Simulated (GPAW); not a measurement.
# CoMo in GPAW: the effect of starting spin order

Crystal: CoMo.

```
CELL_PARAMETERS angstrom
2.69493 0.00000 0.00000
-1.34746 2.33388 0.00000
0.00000 0.00000 4.18362
ATOMIC_POSITIONS crystal
Mo 0.33333 0.66667 0.00000
Co 0.66667 0.33333 0.50000
```

The cell comes from a database or a generator and needn't be the stable form of this composition.

Alike in all runs:

| Quantity | Value |
| --- | --- |
| Program | GPAW 26.7.0 |
| Task | single point |
| Functional | PBEsol |
| Potentials or basis | PAW data sets generated in the run's folder for this functional |
| Cutoff | 600 eV |
| Basis | pw |
| k mesh | 11 × 11 × 7 |
| Occupations | fermi-dirac, width 0.05 eV |

Q: One run gave: energy over the lowest run 2.7 meV/atom; final net moment 0.00 μB; final largest site moment 0.00 μB. Which starting spin order did it use?
A. nm
B. fm  larger moments
C. fm
D. afm
E. afm larger moments

A: A.

| starting spin order | spin | starting moments | energy over the lowest run (meV/atom) | final net moment (μB) | final largest site moment (μB) |
| --- | --- | --- | --- | --- | --- |
| nm | no spin polarisation | - | 2.7 | 0.00 | 0.00 |
| fm | collinear spin, ferromagnetic start | [1.0, 2.0] μB | 0.0 | 0.51 | 0.58 |
| afm | collinear spin, antiferromagnetic start | [1.0, -2.0] μB | 0.0 | -0.51 | 0.58 |
| fm  larger moments | collinear spin, ferromagnetic start | [2.5, 3.5] μB | 0.0 | 0.51 | 0.58 |
| afm larger moments | collinear spin, antiferromagnetic start | [2.5, -3.5] μB | 0.0 | -0.51 | 0.58 |

Timing: 5 timed runs behind this (PBEsol single point; inputs of 2 atoms) took 26 to 61 s of wall time each (median 59 s), on one thread of Arm Neoverse V2. The hosts were shared, so the times are rough.
